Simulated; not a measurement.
# H5N2OSi radical: single points with varied inputs, part 2 of 2

Gaussian basis; the settings change from run to run. Earlier steps stand in the parts before.

## (9) wB97X/6-31G

This run has restricted open-shell orbitals.

File in.yaml:

```yaml
crystal:
  periodic: [false, false, false]
  atoms:
    - {symbol: N, position_ang: [-1.614169, 0.228241, 0.110610]}
    - {symbol: Si, position_ang: [0.115210, 0.414793, -0.020858]}
    - {symbol: N, position_ang: [0.592216, -1.021426, -0.792257]}
    - {symbol: O, position_ang: [0.647313, 0.694864, 1.509159]}
    - {symbol: H, position_ang: [-2.191559, 0.974233, -0.275520]}
    - {symbol: H, position_ang: [0.672276, 1.552179, -0.788174]}
    - {symbol: H, position_ang: [1.451877, -1.118508, -1.303481]}
    - {symbol: H, position_ang: [0.111465, -1.894162, -0.655614]}
    - {symbol: H, position_ang: [0.303971, 0.123486, 2.198936]}
basis:
  gaussian: {orbitals: 6-31G}
magnetization: {spin_polarized: false, initial_magnetization: 1}
hamiltonian: {xc: {name: wB97X}}
output: {forces: true}
```

Started as:

```console
$ dft run in.yaml --threads 2 --pin off --events-out ev --progress --plain --max-ram 32768MiB --backend cpu
```

Output:

```text
Functional definition: wB97X
  name "wB97X"
  cite "Chai & Head-Gordon, J. Chem. Phys. 128, 084106 (2008) doi:10.1063/1.2834918"
  cite "Becke, J. Chem. Phys. 107, 8554 (1997) doi:10.1063/1.475007"
  parameter omega = 0.3/bohr
  parameter cx = 0.157706
  parameter cx1 = 0.726479
  parameter cx2 = 1.04760
  parameter cx3 = -5.70635
  parameter cx4 = 13.2794
  parameter css1 = -4.33879
  parameter css2 = 18.2308
  parameter css3 = -31.7430
  parameter css4 = 17.2901
  parameter cos1 = 2.37031
  parameter cos2 = -11.3995
  parameter cos3 = 6.58405
  parameter cos4 = -3.78132
  # The coefficients of nought are those of the uniform gas.
  exchange = spin_sum(e_x_unif_sr(omega)*poly(b97_u_x, 1 - cx, cx1, cx2, cx3, cx4)) + cx*exact_x_sr(omega)
      + exact_x_lr(omega)
  correlation = spin_sum(e_c_pw_same_spin*poly(b97_u_same, 1, css1, css2, css3, css4))
      + integral(e_c_pw_opposite_spin*poly(b97_u_opposite, 1, cos1, cos2, cos3, cos4))
639 factors; integrals over basis functions are off by at most 2.4e-4 eV
246 factors; integrals over basis functions are off by at most 4.5e-6 eV
mean field evaluation 1: about -12974.2734 eV, gradient 5.8e1 eV
mean field evaluation 2: about -12974.3440 eV, gradient 5.8e1 eV
mean field evaluation 4: about -12981.0062 eV, gradient 4.7e0 eV
mean field evaluation 8: about -12981.0635 eV, gradient 1.8e-1 eV
mean field evaluation 16: about -12981.0638 eV, gradient 2.9e-3 eV
mean field -12981.06380519 eV, -477.0452959598 hartree, gradient 1.6e-5 eV, S^2 0.750000; 2 other end points of the search recorded, 0 dependent functions left out
the calculation of the forces begins
reference -12981.06377873 eV, -477.0452949874 hartree; 21, 20 occupied and 29, 30 virtual orbitals, 639 factors
Total energy: -12981.06377873 eV, -477.0452949874 hartree
Atom 0 at    -1.614169     0.228241     0.110610 Å, force    -1.428408    -0.111106     0.133392 eV/Å
Atom 1 at     0.115210     0.414793    -0.020858 Å, force     0.837960     0.834427    -2.153866 eV/Å
Atom 2 at     0.592216    -1.021426    -0.792257 Å, force     0.443498    -1.185292    -0.444917 eV/Å
Atom 3 at     0.647313     0.694864     1.509159 Å, force     0.539224     0.254956     1.960750 eV/Å
Atom 4 at    -2.191559     0.974233    -0.275520 Å, force    -0.505650     0.064130    -0.035244 eV/Å
Atom 5 at     0.672276     1.552179    -0.788174 Å, force     0.081126     0.191452    -0.126280 eV/Å
Atom 6 at     1.451877    -1.118508    -1.303481 Å, force     0.057553     0.058460    -0.098078 eV/Å
Atom 7 at     0.111465    -1.894162    -0.655614 Å, force    -0.139346    -0.057796    -0.025440 eV/Å
Atom 8 at     0.303971     0.123486     2.198936 Å, force     0.114042    -0.049230     0.789683 eV/Å
Dipole moment:    -0.032750    -0.203074    -0.243444 e Å
```

Run time: 8.1 s. Hardware: 2 threads, shared host.

Largest force 2.457 eV/Å, dipole 1.53 D.

## (10) wB97M-V/def2-TZVPD

Set apart from the defaults: restricted open-shell orbitals, atoms shaken by 0.08 Å.

File in.yaml:

```yaml
crystal:
  periodic: [false, false, false]
  atoms:
    - {symbol: N, position_ang: [-1.582684, 0.282296, 0.048239]}
    - {symbol: Si, position_ang: [0.130347, 0.471914, 0.025180]}
    - {symbol: N, position_ang: [0.723707, -0.861638, -0.619081]}
    - {symbol: O, position_ang: [0.652330, 0.580347, 1.517263]}
    - {symbol: H, position_ang: [-2.140140, 0.795561, -0.232757]}
    - {symbol: H, position_ang: [0.604190, 1.588565, -0.837829]}
    - {symbol: H, position_ang: [1.426683, -1.178160, -1.310714]}
    - {symbol: H, position_ang: [0.106033, -1.849711, -0.562924]}
    - {symbol: H, position_ang: [0.303920, 0.245930, 2.092128]}
basis:
  gaussian: {orbitals: def2-TZVPD}
magnetization: {spin_polarized: false, initial_magnetization: 1}
hamiltonian: {xc: {name: wB97M-V}}
```

Same command.

Output:

```text
Functional definition: wB97M-V
  name "wB97M-V"
  cite "Mardirossian & Head-Gordon, J. Chem. Phys. 144, 214110 (2016) doi:10.1063/1.4952647"
  cite "Becke, J. Chem. Phys. 107, 8554 (1997) doi:10.1063/1.475007"
  cite "Vydrov & Van Voorhis, J. Chem. Phys. 133, 244103 (2010) doi:10.1063/1.3521275"
  # Of w^i u^j: cxij and so on, Table III.
  parameter omega = 0.3/bohr
  parameter cx = 0.15
  parameter cx01 = 1.007
  parameter cx10 = 0.259
  parameter css00 = 0.443
  parameter css04 = -1.437
  parameter css10 = -4.535
  parameter css20 = -3.390
  parameter css43 = 4.278
  parameter cos00 = 1.000
  parameter cos10 = 1.358
  parameter cos20 = 2.924
  parameter cos21 = -8.812
  parameter cos60 = -1.390
  parameter cos61 = 9.142
  parameter b = 6.0
  parameter c = 0.01
  gx(w, u) = 1 - cx + cx01*u + cx10*w
  gss(w, u) = css00 + css04*u^4 + css10*w + css20*w^2 + css43*w^4*u^3
  gos(w, u) = cos00 + cos10*w + (cos20 + cos21*u)*w^2 + (cos60 + cos61*u)*w^6
  exchange = spin_sum(e_x_unif_sr(omega)*gx(b97_w, b97_u_x)) + cx*exact_x_sr(omega) + exact_x_lr(omega)
  correlation = spin_sum(e_c_pw_mod_same_spin*gss(b97_w, b97_u_same))
      + integral(e_c_pw_mod_opposite_spin*gos(b97_w_opposite, b97_u_opposite)) + vv10(b, c)
1081 factors; their error is unknown
380 factors; integrals over basis functions are off by at most 9.6e-6 eV
mean field evaluation 1: about -12971.6615 eV, gradient 7.6e1 eV
mean field evaluation 2: about -12970.6368 eV, gradient 7.7e1 eV
mean field evaluation 4: about -12982.6180 eV, gradient 8.5e0 eV
mean field evaluation 8: about -12982.8607 eV, gradient 2.2e-1 eV
mean field evaluation 16: about -12982.8688 eV, gradient 2.7e-3 eV
mean field evaluation 32: about -12982.3855 eV, gradient 5.7e0 eV
mean field -12982.86875424 eV, -477.1116266138 hartree, gradient 4.8e-5 eV, S^2 0.750000; 2 other end points of the search recorded, 0 dependent functions left out
reference -12982.86881922 eV, -477.1116290017 hartree; 21, 20 occupied and 181, 182 virtual orbitals, 1081 factors
Total energy: -12982.86881922 eV, -477.1116290017 hartree
```

Wall time 57 s (2 threads, shared host); peak memory 1.1 GiB.

## (11) All runs side by side

```csv
level,charge,multiplicity,geometry,functions,energy (eV),time
B97M-V/def2-SVPD,0,2,"scaled, point charge",127,-12975.356,2.7 min
B2GP-PLYP/pcseg-2,0,2,relaxed,194,-12980.615,48 s
RPBE/def2-TZVP,-1,1,relaxed,160,-12990.250,14 s
SVWN5/ANO-RCC-VTZP,0,2,relaxed,194,-12938.190,11 s
B3LYP5/def2-mTZVPP,0,2,relaxed,124,-12985.680,5.5 s
B3LYP5/def2-mTZVP,0,2,relaxed,99,-12985.147,8 s
BHLYP/6-31G,0,4,scaled,50,-12990.778,2.9 s
wB97X/6-31G,0,2,relaxed,50,-12981.064,8.1 s
wB97M-V/def2-TZVPD,0,2,shaken,202,-12982.869,57 s
```

## (12) Results

This closing draws on all 2 parts.

| quantity | value |
| --- | --- |
| runs | 9 |
| quickest | BHLYP/6-31G, 2.9 s |
| slowest | B97M-V/def2-SVPD, 2.7 min |
| spread of total energies, same state and geometry | 47.5 eV |
| dipole, same state and geometry | 1.22 to 1.56 D |

In words: Run time spans a factor of 55, from BHLYP/6-31G to B97M-V/def2-SVPD. The jobs differ in tasks and options as well as level. The totals spread over 47 eV; they can't be compared across methods or bases. Some of these runs are scalar-relativistic and others not, which shifts the totals of all-electron atoms past neon by eV; core potentials, where a basis has them, take the core out of the total altogether. At the PBE0-D4/def2-TZVP geometry and in the same state, runs without warnings or point charges leave forces up to 2.46 eV/Å (wB97X/6-31G). At that geometry and state the dipole changes by 28 % between the lowest and highest value.
